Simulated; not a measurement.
# Al3Ni5: tests of the settings, part 2 of 2

The task, for Al3Ni5: sweep the k-point mesh shifted by half a step.

DFT PBE, scalar-relativistic, plane waves, PAW.

## 5. K-point mesh shifted by half a step set to 6×6×8

input.yaml reads:

```yaml
crystal:
  lattice:
    - [3.2778494058, -3.7004715487, 0.0]
    - [3.2778494058, 3.7004715487, 0.0]
    - [0.0, 0.0, 3.72527337]
  atoms:
    - { symbol: Al, position: [0.5, 0.5, 0.0] }
    - { symbol: Al, position: [0.77873701, 0.22126299, 0.5] }
    - { symbol: Al, position: [0.22126299, 0.77873701, 0.5] }
    - { symbol: Ni, position: [0.0, 0.0, 0.0] }
    - { symbol: Ni, position: [0.0, 0.5, 0.0] }
    - { symbol: Ni, position: [0.5, 0.0, 0.0] }
    - { symbol: Ni, position: [0.27589205, 0.27589205, 0.5] }
    - { symbol: Ni, position: [0.72410795, 0.72410795, 0.5] }
basis:
  ecutwfc: 420
kpoints:
  mp_grid: { grid: [6, 6, 8], shift: [0.5, 0.5, 0.5] }
hamiltonian:
  xc: pbe
scf:
  occupations: { method: gaussian, width: 0.1 }
output:
  forces: true
  stress: true
  eigenvalues: true
```

Run with:

```sh
$ dft run input.yaml --threads 2 --pin off --max-ram 5120MiB --backend cpu --events-out ev --progress --plain --runs-dir out
```

The program printed:

```text
Warning: RAYON_NUM_THREADS=2 ignored (pool sized by the plan → 2); use --threads N
Engine: dft, x86_64-unknown-linux-gnu
Pseudopotentials: kind: paw
Pseudopotential: Al, paw, valence charge 3, recommended cutoff 420 eV (normal), Al.paw
Pseudopotential: Ni, paw, valence charge 18, recommended cutoff 420 eV (normal), Ni.paw
Functional definition: PBE
  parameter kappa = 0.804
  parameter beta = 0.06672455060314922
  exchange = pbe_x(kappa = kappa, mu = beta*pi^2/3)
  correlation = pbe_c(beta = beta)
Crystal: 8 atoms, lattice volume = 90.372 Å³
Basis set: ecut = 420 eV, 1775 PW (Γ), exchange–correlation on 72×72×50 points (8 copies of the dense FFT grid, shifted against one another)
Bands: 60, of which v1, the nominal top of the filled ones, is band 50 counted from 1 (49 counted from 0)
Symmetry: 8 space group operations
Space group: Cmmm (ITA 65), of the structure as read, at distance tolerance 4.5e-5 Å
k-points: 48 of 288
Non-local potential: Al, projectors of the file, l = 0: 2, l = 1: 2, l = 2: 1
Non-local potential: Ni, projectors of the file, l = 0: 3, l = 1: 2, l = 2: 3, l = 3: 1
PAW form: soft (Blöchl's): semilocal exchange-correlation on the pseudo side does not see the compensation charge
PAW one-centre angular grid: Al, 110 points (default); XC on 64 Gauss nodes
PAW one-centre angular grid: Ni, 590 points (default); XC on 64 Gauss nodes
Initial density: superposition of atomic densities (neutral atoms: chi_scale 0, normalization atom), corrected by the library's trained network
Initial wavefunctions: pseudopotential atomic-orbital guess
Functional: x = pbe(κ = 0.804, μ = 0.2195149727645171), c = pbe(β = 0.06672455060314922)
SCF iter   1: F=—  HF=-30815.549527 eV  |F-HF|=—  |Δ(HF+E_count)|=         —  Δρ=9.43e-3  dr2=6.27e-2  ethr=1.77e-3  ⟨swp⟩=6.1  Hψ=10834  notcnv=0  defer=38
preconditioner: auto → Kerker (q_TF=auto, 2.770 Å⁻¹)  [metal: Δε(μ)=0.008 eV  Ē_g=6.945 eV  σ=0.100 eV  W_gap=0.05  n_scr=34 (ndim 8)  ℏωp=30.0 eV  f_vac=0.000  D(μ)=4.19/eV (n_scr^D=34)]
SCF iter   2: F=—  HF=-30815.544349 eV  |F-HF|=—  |Δ(HF+E_count)|=   5.18e-3  Δρ=3.37e-3  dr2=9.76e-3  ethr=6.33e-5  ⟨swp⟩=1.9  Hψ=3496  notcnv=0  defer=50
SCF iter   3: F=—  HF=-30815.543479 eV  |F-HF|=—  |Δ(HF+E_count)|=   8.70e-4  Δρ=6.73e-4  dr2=5.97e-4  ethr=9.85e-6  ⟨swp⟩=1.3  Hψ=2758  notcnv=0  defer=50
SCF iter   4: F=—  HF=-30815.543447 eV  |F-HF|=—  |Δ(HF+E_count)|=   3.21e-5  Δρ=1.93e-4  dr2=2.98e-5  ethr=6.03e-7  ⟨swp⟩=2.5  Hψ=4285  notcnv=0  defer=50
SCF iter   5: F=—  HF=-30815.543604 eV  |F-HF|=—  |Δ(HF+E_count)|=   1.57e-4  Δρ=1.38e-4  dr2=1.17e-5  ethr=3.01e-8  ⟨swp⟩=2.0  Hψ=4250  notcnv=0  defer=50
SCF iter   6: F=—  HF=-30815.543602 eV  |F-HF|=—  |Δ(HF+E_count)|=   2.49e-6  Δρ=4.85e-5  dr2=1.95e-6  ethr=1.18e-8  ⟨swp⟩=2.0  Hψ=3897  notcnv=0  defer=50
SCF iter   7: F=-30815.543602 eV  HF=-30815.543602 eV  |F-HF|=4.99e-8  |Δ(HF+E_count)|=   1.99e-7  Δρ=7.78e-6  dr2=5.97e-8  ethr=1.01e-10  ⟨swp⟩=8.6  Hψ=14597  notcnv=0
SCF 1 converged in 7 iterations: F = -30815.543602 eV  dr2 = 5.97e-8
SCF converged after 7 iterations
Free energy (F): -30815.543602 eV
Harris-Foulkes:  -30815.543602 eV  (|F-HF|=4.99e-8)
Internal energy: -30815.522006 eV  (E = F + TS)
E sigma→0 (E₀):  -30815.532804 eV
Entropy (-TS):   -0.021596 eV (-2.699 meV/atom)
Fermi energy:    15.506628 eV
--- Per-component energies (eV) ---
  E_band       = -1582.824049
  E_kinetic    = 1503.844985
  E_local      = -21179.818434  (includes V_loc(G=0)·N_el)
  E_nonlocal   = 3212.772386
  E_hartree    = 9089.248066
  E_xc         = -551.239123
  E_vxc        = -644.252223  (∫ρ·V_xc dr)
  E_paw        = -9559.686955  (= ΣΔE_a)
  E_vpaw       = -2653.858604  (= ΣTr[D̂ρ^β])
  E_aug_tail   = 0.002413  (compensation charges beyond the density's cutoff)
  E_ewald      = -13330.645342
  E_smearing   = -0.021596  (= −TS)
  E_closure    = 0.000000  (closes the sum)
  Σ components = -30815.543602   (vs F -30815.543602, Δ=0.00e0)
--- Forces (eV/Å), atoms counted from 1 ---
  atom   1  Al     0.00000000    -0.00000000     0.00000000
  atom   2  Al    -0.00000000     0.02238322    -0.00000000
  atom   3  Al     0.00000000    -0.02238322     0.00000000
  atom   4  Ni     0.00000000     0.00000000     0.00000000
  atom   5  Ni     0.00000000    -0.00000000     0.00000000
  atom   6  Ni     0.00000000    -0.00000000    -0.00000000
  atom   7  Ni     0.04102221    -0.00000000     0.00000000
  atom   8  Ni    -0.04102221     0.00000000    -0.00000000
  max |Σ_I F_I| component: 3.47e-18 eV/Å
--- Stress (GPa, compression-positive) ---
        7.117170       0.000000      -0.000000
        0.000000       6.932320       0.000000
       -0.000000       0.000000       6.584195
  P = ⅓ Tr σ = 6.8779 GPa (68.779 kbar)
--- Band table (eV; the first three rows and the last of 48) ---
  k-point 0: bands = ["-87.8745", "-87.8735", "-87.8137", "-87.8137", "-87.6074", "-48.3078", "-48.3015", "-48.2997", "-48.2946", "-48.2822", "-48.2515", "-48.2510", "-48.2476", "-48.2399", "-48.2234", "-48.1834", "-48.1786", "-48.0590", "-48.0252", "-47.9094", "4.7002", "8.9927", "9.2871", "10.7538", "10.8452", "11.4138", "11.7199", "11.8007", "11.9772", "12.2160", "12.2442", "12.4510", "12.6039", "13.0994", "13.1137", "13.2815", "13.2979", "13.6603", "13.8050", "13.8649", "13.8741", "14.1916", "14.2437", "14.2718", "14.4149", "14.5713", "14.6349", "14.6661", "15.0435", "15.1841", "15.6685", "16.1492", "17.1081", "19.7329", "20.3039", "20.5286", "20.9389", "22.4907", "23.0027", "23.0817"]
  k-point 1: bands = ["-87.8744", "-87.8735", "-87.8138", "-87.8137", "-87.6074", "-48.3084", "-48.3011", "-48.2995", "-48.2994", "-48.2774", "-48.2587", "-48.2479", "-48.2446", "-48.2379", "-48.2278", "-48.1852", "-48.1741", "-48.0590", "-48.0252", "-47.9093", "5.0421", "9.1602", "9.4532", "10.6204", "10.9055", "11.4215", "11.6092", "11.8500", "11.9989", "12.2217", "12.3092", "12.5000", "12.5171", "12.9259", "13.0260", "13.2721", "13.4313", "13.6672", "13.7229", "13.7803", "13.8832", "13.8976", "13.9842", "14.1870", "14.3258", "14.3924", "14.5731", "14.6276", "14.8218", "15.5518", "15.7466", "16.2178", "17.6408", "19.1236", "19.4154", "20.0556", "20.8622", "21.4349", "21.9634", "23.1825"]
  k-point 2: bands = ["-87.8742", "-87.8735", "-87.8140", "-87.8137", "-87.6074", "-48.3093", "-48.3084", "-48.2991", "-48.2962", "-48.2690", "-48.2663", "-48.2483", "-48.2375", "-48.2370", "-48.2357", "-48.1879", "-48.1683", "-48.0591", "-48.0252", "-47.9092", "5.7119", "9.1478", "9.4216", "10.2052", "11.1141", "11.4601", "11.7019", "12.0677", "12.0729", "12.2675", "12.3593", "12.5934", "12.6467", "12.8362", "13.0106", "13.2220", "13.3746", "13.4327", "13.6288", "13.6944", "13.7172", "13.8038", "13.9117", "13.9777", "14.2358", "14.3293", "14.4399", "14.5992", "14.7788", "15.1894", "15.5065", "16.9969", "18.4110", "18.4747", "18.5626", "19.4280", "19.8361", "20.2770", "21.5305", "22.5278"]
  k-point 47: bands = ["-87.8740", "-87.8735", "-87.8138", "-87.8136", "-87.6078", "-48.3127", "-48.3104", "-48.2982", "-48.2950", "-48.2686", "-48.2579", "-48.2475", "-48.2388", "-48.2371", "-48.2344", "-48.1674", "-48.1610", "-48.0595", "-48.0502", "-47.9198", "8.2195", "9.0183", "9.3028", "9.6780", "10.0643", "10.2141", "11.2415", "11.3678", "12.2534", "12.4356", "12.6424", "12.6464", "12.7122", "12.8448", "12.9082", "12.9484", "13.1770", "13.2593", "13.5487", "13.6683", "13.6973", "13.8535", "13.9532", "13.9958", "14.0881", "14.2210", "14.2534", "14.3448", "14.4400", "15.4052", "15.4296", "15.6130", "15.8148", "20.7216", "21.2100", "21.6436", "22.1947", "22.9074", "23.1706", "23.9216"]
```

It took 14 s on 2 threads of Intel Xeon at 2.50GHz (Skylake/Cascade Lake), shared host; peak memory 0.52 GiB.

This run gives -3851.9416 eV/atom at zero smearing, pressure 6.88 GPa, largest force 0.041 eV/Å and no gap on the mesh.

## 6. Summary: the k-point mesh shifted by half a step

ΔE: energy per atom at zero smearing, less that of the base run (8×8×10 mesh through Γ, Gaussian smearing of 0.1 eV). Pressure is positive in compression.

| shifted mesh | ΔE (meV/atom) | pressure (GPa) | largest change of a force component (eV/Å) | irreducible points | SCF cycles | CPU time |
| --- | --- | --- | --- | --- | --- | --- |
| 4×4×6 | 0.79 | 6.87 | 0.008 | 18 | 7 | 14 s |
| 6×6×6 | -1.10 | 6.84 | 0.011 | 36 | 7 | 22 s |
| 6×6×8 | 0.45 | 6.88 | 0.010 | 48 | 7 | 27 s |

Times: CPU seconds on a shared machine, a rough guide.

## 7. Summary of results

The summary covers parts 1 to 2.

```
                                                 quantity                    value
largest energy shift, k-point mesh shifted by half a step  -1.10 meV/atom at 6×6×6
```

What this shows: The densest shifted mesh lands 0.45 meV/atom from the base run. Spin polarisation is off in the runs that give these values; a magnetic solution could lie lower.
